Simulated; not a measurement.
# GeAsH₃ (triplet): trial inputs and their diagnosis

2 inputs are run for GeAsH₃ (triplet) as typed; the log has to tell whether the result can be used and what must change.

The runs use an electronic-structure code, Gaussian basis; the settings change from run to run.

18 further runs of the same task are left out: 5 that didn't finish, 13 set aside as unsound or not needed.

## (1) The geometry

The geometry is a PBE0/def2-TZVP stationary point (not a proven minimum) of the parent state, kept for this charge and spin. No spin-orbit coupling is included. 

5 atoms, charge 0, spin multiplicity 3.

Atoms are counted from 1 here; the program's logs count them from 0.

Bond lengths: Ge1–As2 2.435 Å, Ge1–H3 1.595 Å, As2–H4 1.516 Å, As2–H5 1.517 Å. Angles: As2–Ge1–H3 89.4°, Ge1–As2–H4 98.1°, Ge1–As2–H5 97.7°, H4–As2–H5 96.1°.

## (2) Attempt 1

in.yaml

```yaml
crystal:
  periodic: [false, false, false]
  atoms:
    - {symbol: Ge, position_ang: [-0.022102, 0.038653, 1.246543]}
    - {symbol: As, position_ang: [0.046082, -0.019073, -1.187293]}
    - {symbol: H, position_ang: [0.034626, -1.555165, 1.268133]}
    - {symbol: H, position_ang: [-1.065901, -1.026058, -1.407248]}
    - {symbol: H, position_ang: [-0.801201, 1.213287, -1.443306]}
basis:
  gaussian: {orbitals: def2-SVP}
magnetization: {spin_polarized: false, initial_magnetization: 2}
correlation: {active_space: {window: {electrons: 4, orbitals: 4}, states: [{multiplicity: 3, irrep: 12, weights: [1]}]}}
```

Run with:

```
> dft run in.yaml --threads 1 --pin off --events-out ev --progress --plain --max-ram 2393MiB
```

Output:

```text
Functional definition: HF
  name "HF"
  cite "Fock, Z. Phys. 61, 126 (1930) doi:10.1007/BF01340294"
  parent pbe
  exchange = exact_x
  correlation = 0
1339 factors; integrals over basis functions are off by at most 2.3e-7 eV
mean field evaluation 1: about -117299.1750 eV, gradient 9.9e0 eV
mean field evaluation 2: about -117299.1907 eV, gradient 9.9e0 eV
mean field evaluation 4: about -117300.0461 eV, gradient 1.9e0 eV
mean field evaluation 8: about -117300.1267 eV, gradient 5.6e-1 eV
mean field -117300.14432051 eV, -4310.7007948853 hartree, gradient 6.1e-6 eV, S^2 2.000000; 0 other end points of the search recorded, 0 dependent functions left out
reference -117300.14432051 eV, -4310.7007948853 hartree; 35, 33 occupied and 44, 46 virtual orbitals, 1339 factors
Error: the irrep 12 is not accepted for these orbitals, which take A, or 1 to 1
```

It took 1.9 s on 1 thread of Arm Neoverse V2, shared host.

Diagnosis: The run stopped with an error. The symmetry label isn't in the molecule's group. To mend it, name an irrep that the log lists.

## (3) Attempt 2

in.yaml

```yaml
crystal:
  periodic: [false, false, false]
  atoms:
    - {symbol: Ge, position_ang: [-0.022102, 0.038653, 1.246543]}
    - {symbol: As, position_ang: [0.046082, -0.019073, -1.187293]}
    - {symbol: H, position_ang: [0.034626, -1.555165, 1.268133]}
    - {symbol: H, position_ang: [-1.065901, -1.026058, -1.407248]}
    - {symbol: H, position_ang: [-0.801201, 1.213287, -1.443306]}
basis:
  gaussian: {orbitals: def2-TZVPP}
magnetization: {spin_polarized: false, initial_magnetization: 2}
correlation: {method: ccsdtq, electrons: all}
accuracy: high
```

Same command.

Output:

```text
Functional definition: HF
  name "HF"
  cite "Fock, Z. Phys. 61, 126 (1930) doi:10.1007/BF01340294"
  parent pbe
  exchange = exact_x
  correlation = 0
2205 factors; integrals over basis functions are off by at most 4.6e-9 eV
mean field evaluation 1: about -117313.8877 eV, gradient 1.0e1 eV
mean field evaluation 2: about -117313.8956 eV, gradient 1.0e1 eV
mean field evaluation 4: about -117314.8509 eV, gradient 2.4e0 eV
mean field evaluation 8: about -117314.9498 eV, gradient 3.1e-1 eV
mean field evaluation 16: about -117314.9522 eV, gradient 1.8e-8 eV
mean field evaluation 32: about -117312.3580 eV, gradient 1.4e1 eV
mean field evaluation 64: about -117311.4908 eV, gradient 1.8e-1 eV
mean field evaluation 96: about -117311.4193 eV, gradient 5.6e-2 eV
mean field evaluation 128: about -117311.4846 eV, gradient 2.4e-1 eV
mean field -117314.95217974 eV, -4311.2449736747 hartree, gradient 5.5e-8 eV, S^2 2.000000; 2 other end points of the search recorded, 0 dependent functions left out
```

Run time: 99 s. Hardware: 1 thread of Arm Neoverse V2, shared host.

Diagnosis: The run was cut at its time limit. The job is too large for the time given. Cure: a smaller basis or space, or a lower level; a longer limit helps only where the log shows it near its end.

## (4) How the runs ended

| attempt | level | ended | cause | time |
| --- | --- | --- | --- | --- |
| 1 | CASSCF(4,4)/def2-SVP | stopped by an error | the symmetry label isn't in the molecule's group | 1.9 s |
| 2 | CCSDTQ on ROHF/def2-TZVPP | cut at its time limit | the job is too large for the time given | 99 s |

1 stopped by an error, 1 cut at its time limit.
